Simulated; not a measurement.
**Al3Ru2: convergence and cost**

Aim, for Al3Ru2: test the smearing width on a coarse mesh, then sweep the level of the exchange-correlation grid.

Method: DFT r2SCAN, scalar-relativistic, plane waves, PAW.

1 further run of the same task is left out (set aside as unsound or not needed). Runs told in other sessions of the task aren't counted.

## (1) The system as given

Symmetry: I4/mmm, No. 139, tetragonal system. Conventional cell: a = 3.078 Å, b = 3.078 Å, c = 14.286 Å, α = 90.00°, β = 90.00°, γ = 90.00°. Al (site symmetry 4/mmm) is surrounded by 8 Ru at 2.65 Å and 2 Al at 2.77 Å. Around Al (site symmetry 4mm) lie 5 Ru at 2.51 to 2.86 Å and 5 Al at 2.70 to 2.77 Å. Around Ru (site symmetry 4mm) lie 9 Al at 2.51 to 2.86 Å.

As a file:

```
Al Ru
1.0
    -1.53890    1.53890    7.14310
     1.53890   -1.53890    7.14310
     1.53890    1.53890   -7.14310
Al Ru
3 2
Direct
  0.00000 0.00000 0.00000
  0.80618 0.80618 0.00000
  0.19382 0.19382 0.00000
  0.60587 0.60587 0.00000
  0.39413 0.39413 0.00000
```

The structure comes from the Materials Project (structure only); it is used as listed.

## (2) The base input

The input, input.yaml:

```yaml
crystal:
  lattice:
    - [-1.538900875, 1.538900875, 7.14310203]
    - [1.538900875, -1.538900875, 7.14310203]
    - [1.538900875, 1.538900875, -7.14310203]
  atoms:
    - { symbol: Al, position: [0.0, 0.0, 0.0] }
    - { symbol: Al, position: [0.80618462, 0.80618462, 0.0] }
    - { symbol: Al, position: [0.19381538, 0.19381538, 0.0] }
    - { symbol: Ru, position: [0.60586857, 0.60586857, 0.0] }
    - { symbol: Ru, position: [0.39413143, 0.39413143, 0.0] }
basis:
  ecutwfc: 500
kpoints:
  mp_grid: { grid: [16, 16, 16] }
hamiltonian:
  xc: r2scan
scf:
  occupations: { method: gaussian, width: 0.1 }
output:
  forces: true
  stress: true
  eigenvalues: true
  populations: true
```

Its results, from an earlier run: -2681.2966 eV/atom at zero smearing, pressure -0.22 GPa, largest force 0.009 eV/Å, no gap on the mesh, in 7 SCF cycles and 41 s.

## (3) Smearing width on a coarse mesh: Gaussian 0.01 eV

Changes to input.yaml since step 2:

```diff
@@ -14,3 +14,3 @@
 kpoints:
-  mp_grid: { grid: [16, 16, 16] }
+  mp_grid: { grid: [8, 8, 8] }
 hamiltonian:
@@ -18,3 +18,3 @@
 scf:
-  occupations: { method: gaussian, width: 0.1 }
+  occupations: { method: gaussian, width: 0.01 }
 output:
@@ -23,2 +23 @@
   eigenvalues: true
-  populations: true
```

The run is started by

```
$ dft run input.yaml --threads 1 --pin off --max-ram 2560MiB --backend cpu --events-out ev --progress --plain --runs-dir out
```

The program printed, shortened:

```text
Warning: RAYON_NUM_THREADS=1 ignored (pool sized by the plan → 1); use --threads N
[...]
Pseudopotentials: kind: paw
Pseudopotential: Al, paw, valence charge 3, recommended cutoff 500 eV (meta_gga), Al.paw
Pseudopotential: Ru, paw, valence charge 16, recommended cutoff 500 eV (meta_gga), Ru.paw
Functional definition: r2SCAN
[...]
Crystal: 5 atoms, lattice volume = 67.666 Å³
Basis set: ecut = 500 eV, 1735 PW (Γ), FFT grids on a1+a3, a2+a3, a3, exchange–correlation on 96×96×240 points (64 copies of the dense FFT grid, shifted against one another)
Bands: 26, of which v1, the nominal top of the filled ones, is band 21 counted from 1 (20 counted from 0)
Symmetry: 16 space group operations
Space group: I4/mmm (ITA 139), of the structure as read, at distance tolerance 4.1e-5 Å
k-points: 59 of 512
[...]
SCF iter   1: F=—  HF=-13406.442509 eV  |F-HF|=—  |Δ(HF+E_count)|=         —  Δρ=8.30e-3  dr2=6.30e-2  dr2_τ=6.01e-2  ethr=1.77e-3  ⟨swp⟩=7.4  Hψ=7558  notcnv=0
[...]
SCF iter   7: F=-13406.477585 eV  HF=-13406.477585 eV  |F-HF|=1.77e-8  |Δ(HF+E_count)|=   1.05e-7  Δρ=6.96e-6  dr2=3.73e-8  dr2_τ=1.25e-9  ethr=2.44e-10  ⟨swp⟩=8.5  Hψ=6711  notcnv=0
[...]
SCF converged after 7 iterations
Free energy (F): -13406.477585 eV
[...]
E sigma→0 (E₀):  -13406.477471 eV
Entropy (-TS):   -0.000227 eV (-0.045 meV/atom)
Fermi energy:    14.473631 eV
[...]
--- Forces (eV/Å), atoms counted from 1 ---
  atom   1  Al    -0.00000000     0.00000000     0.00000000
  atom   2  Al     0.00000000     0.00000000     0.04949852
  atom   3  Al    -0.00000000     0.00000000    -0.04949852
  atom   4  Ru     0.00000000    -0.00000000     0.08031462
  atom   5  Ru     0.00000000     0.00000000    -0.08031462
[...]
--- Stress (GPa, compression-positive) ---
       -0.039752       0.000000       0.000000
        0.000000      -0.039752       0.000000
        0.000000       0.000000      -0.665501
  P = ⅓ Tr σ = -0.2483 GPa (-2.483 kbar)
--- Band table (eV; the first three rows and the last of 59) ---
  k-point 0: bands = ["-59.3569", "-59.3494", "-28.6575", "-28.5756", "-28.5756", "-28.5669", "-28.5669", "-28.5556", "3.7493", "6.8656", "7.1133", "10.8190", "11.1321", "11.4134", "13.1026", "13.1706", "13.1706", "13.7052", "13.7052", "14.3460", "14.4870", "18.2997", "19.6284", [...]
[...]
```

Run time: 6.3 s. Hardware: 1 thread of Intel Xeon 6975P-C (Granite Rapids), shared host; peak memory 0.59 GiB.

Result: -2681.2955 eV/atom at zero smearing, pressure -0.25 GPa, largest force 0.080 eV/Å and no gap on the mesh.

## (4) Smearing width on a coarse mesh: Gaussian 0.05 eV

Changes to input.yaml since step 3:

```diff
@@ -18,3 +18,3 @@
 scf:
-  occupations: { method: gaussian, width: 0.01 }
+  occupations: { method: gaussian, width: 0.05 }
 output:
```

The run is started by

```
$ dft run input.yaml --threads 1 --pin off --max-ram 2560MiB --backend cpu --events-out ev --progress --plain --runs-dir out
```

The program printed, shortened:

```text
Warning: RAYON_NUM_THREADS=1 ignored (pool sized by the plan → 1); use --threads N
[...]
[... 4 set-up lines as earlier in the session ...]
[...]
Crystal: 5 atoms, lattice volume = 67.666 Å³
Basis set: ecut = 500 eV, 1735 PW (Γ), FFT grids on a1+a3, a2+a3, a3, exchange–correlation on 96×96×240 points (64 copies of the dense FFT grid, shifted against one another)
Bands: 26, of which v1, the nominal top of the filled ones, is band 21 counted from 1 (20 counted from 0)
[... 2 set-up lines as earlier in the session ...]
k-points: 59 of 512
[...]
SCF iter   1: F=—  HF=-13406.444048 eV  |F-HF|=—  |Δ(HF+E_count)|=         —  Δρ=8.26e-3  dr2=6.16e-2  dr2_τ=6.02e-2  ethr=1.77e-3  ⟨swp⟩=7.0  Hψ=7400  notcnv=0
[...]
SCF iter   7: F=-13406.478861 eV  HF=-13406.478861 eV  |F-HF|=5.86e-9  |Δ(HF+E_count)|=   1.30e-7  Δρ=7.06e-6  dr2=2.89e-8  dr2_τ=1.45e-9  ethr=2.44e-10  ⟨swp⟩=8.2  Hψ=6909  notcnv=0
[...]
SCF converged after 7 iterations
Free energy (F): -13406.478861 eV
[...]
E sigma→0 (E₀):  -13406.477863 eV
Entropy (-TS):   -0.001995 eV (-0.399 meV/atom)
Fermi energy:    14.487724 eV
[...]
--- Forces (eV/Å), atoms counted from 1 ---
  atom   1  Al    -0.00000000     0.00000000    -0.00000000
  atom   2  Al     0.00000000     0.00000000     0.05674328
  atom   3  Al     0.00000000    -0.00000000    -0.05674328
  atom   4  Ru    -0.00000000    -0.00000000     0.08478736
  atom   5  Ru     0.00000000     0.00000000    -0.08478736
[...]
--- Stress (GPa, compression-positive) ---
        0.020982       0.000000       0.000000
        0.000000       0.020982       0.000000
        0.000000       0.000000      -0.768204
  P = ⅓ Tr σ = -0.2421 GPa (-2.421 kbar)
--- Band table (eV; the first three rows and the last of 59) ---
[... band rows left out ...]
[...]
```

It took 6.7 s on 1 thread of Intel Xeon 6975P-C (Granite Rapids), shared host; peak memory 0.59 GiB.

Read-out: -2681.2956 eV/atom at zero smearing, pressure -0.24 GPa, largest force 0.085 eV/Å and no gap on the mesh.

## (5) Smearing width on a coarse mesh set to Gaussian 0.2 eV

Changes to input.yaml since step 4:

```diff
@@ -18,3 +18,3 @@
 scf:
-  occupations: { method: gaussian, width: 0.05 }
+  occupations: { method: gaussian, width: 0.2 }
 output:
```

The run is started by

```
$ dft run input.yaml --threads 1 --pin off --max-ram 2560MiB --backend cpu --events-out ev --progress --plain --runs-dir out
```

The program printed, shortened:

```text
Warning: RAYON_NUM_THREADS=1 ignored (pool sized by the plan → 1); use --threads N
[...]
[... 4 set-up lines as earlier in the session ...]
[...]
Crystal: 5 atoms, lattice volume = 67.666 Å³
Basis set: ecut = 500 eV, 1735 PW (Γ), FFT grids on a1+a3, a2+a3, a3, exchange–correlation on 96×96×240 points (64 copies of the dense FFT grid, shifted against one another)
Bands: 26, of which v1, the nominal top of the filled ones, is band 21 counted from 1 (20 counted from 0)
[... 2 set-up lines as earlier in the session ...]
k-points: 59 of 512
[...]
SCF iter   1: F=—  HF=-13406.455708 eV  |F-HF|=—  |Δ(HF+E_count)|=         —  Δρ=8.14e-3  dr2=5.71e-2  dr2_τ=6.03e-2  ethr=1.77e-3  ⟨swp⟩=6.3  Hψ=7042  notcnv=0
[...]
SCF iter   7: F=-13406.491524 eV  HF=-13406.491524 eV  |F-HF|=5.01e-9  |Δ(HF+E_count)|=   9.76e-8  Δρ=4.85e-6  dr2=1.58e-8  dr2_τ=4.57e-10  ethr=2.44e-10  ⟨swp⟩=8.6  Hψ=7163  notcnv=0
[...]
SCF converged after 7 iterations
Free energy (F): -13406.491524 eV
[...]
E sigma→0 (E₀):  -13406.478093 eV
Entropy (-TS):   -0.026862 eV (-5.372 meV/atom)
Fermi energy:    14.550696 eV
[...]
--- Forces (eV/Å), atoms counted from 1 ---
  atom   1  Al    -0.00000000     0.00000000     0.00000000
  atom   2  Al     0.00000000    -0.00000000     0.03471857
  atom   3  Al    -0.00000000    -0.00000000    -0.03471857
  atom   4  Ru     0.00000000     0.00000000     0.05930441
  atom   5  Ru     0.00000000    -0.00000000    -0.05930441
[...]
--- Stress (GPa, compression-positive) ---
       -0.008422      -0.000000      -0.000000
       -0.000000      -0.008422       0.000000
       -0.000000       0.000000      -0.554978
  P = ⅓ Tr σ = -0.1906 GPa (-1.906 kbar)
--- Band table (eV; the first three rows and the last of 59) ---
[... band rows left out ...]
[...]
```

It took 6.8 s on 1 thread of Intel Xeon 6975P-C (Granite Rapids), shared host; peak memory 0.6 GiB.

Result: -2681.2956 eV/atom at zero smearing, pressure -0.19 GPa, largest force 0.059 eV/Å and no gap on the mesh.

## (6) Smearing width on a coarse mesh set to Gaussian 0.4 eV

Changes to input.yaml since step 5:

```diff
@@ -18,3 +18,3 @@
 scf:
-  occupations: { method: gaussian, width: 0.2 }
+  occupations: { method: gaussian, width: 0.4 }
 output:
```

The run is started by

```
$ dft run input.yaml --threads 1 --pin off --max-ram 2560MiB --backend cpu --events-out ev --progress --plain --runs-dir out
```

The program printed, shortened:

```text
Warning: RAYON_NUM_THREADS=1 ignored (pool sized by the plan → 1); use --threads N
[...]
[... 4 set-up lines as earlier in the session ...]
[...]
Crystal: 5 atoms, lattice volume = 67.666 Å³
Basis set: ecut = 500 eV, 1735 PW (Γ), FFT grids on a1+a3, a2+a3, a3, exchange–correlation on 96×96×240 points (64 copies of the dense FFT grid, shifted against one another)
Bands: 26, of which v1, the nominal top of the filled ones, is band 21 counted from 1 (20 counted from 0)
[... 2 set-up lines as earlier in the session ...]
k-points: 59 of 512
[...]
SCF iter   1: F=—  HF=-13406.493757 eV  |F-HF|=—  |Δ(HF+E_count)|=         —  Δρ=7.67e-3  dr2=4.72e-2  dr2_τ=6.00e-2  ethr=1.77e-3  ⟨swp⟩=5.8  Hψ=6784  notcnv=0
[...]
SCF iter   7: F=-13406.531828 eV  HF=-13406.531828 eV  |F-HF|=5.05e-9  |Δ(HF+E_count)|=   1.32e-7  Δρ=5.06e-6  dr2=1.66e-8  dr2_τ=5.33e-10  ethr=2.44e-10  ⟨swp⟩=5.1  Hψ=7067  notcnv=0
[...]
SCF converged after 7 iterations
Free energy (F): -13406.531828 eV
[...]
E sigma→0 (E₀):  -13406.476161 eV
Entropy (-TS):   -0.111335 eV (-22.267 meV/atom)
Fermi energy:    14.636616 eV
[...]
--- Forces (eV/Å), atoms counted from 1 ---
  atom   1  Al    -0.00000000     0.00000000     0.00000000
  atom   2  Al    -0.00000000     0.00000000    -0.01000771
  atom   3  Al     0.00000000    -0.00000000     0.01000771
  atom   4  Ru     0.00000000     0.00000000     0.00312201
  atom   5  Ru     0.00000000     0.00000000    -0.00312201
[...]
--- Stress (GPa, compression-positive) ---
       -0.035746       0.000000       0.000000
        0.000000      -0.035746      -0.000000
        0.000000      -0.000000      -0.059778
  P = ⅓ Tr σ = -0.0438 GPa (-0.438 kbar)
--- Band table (eV; the first three rows and the last of 59) ---
[... band rows left out ...]
[...]
```

Wall time 6.4 s (1 thread of Intel Xeon 6975P-C (Granite Rapids), shared host); peak memory 0.59 GiB.

This run gives -2681.2952 eV/atom at zero smearing, pressure -0.04 GPa, largest force 0.010 eV/Å and no gap on the mesh.

(Continued in part 2 of 2.)
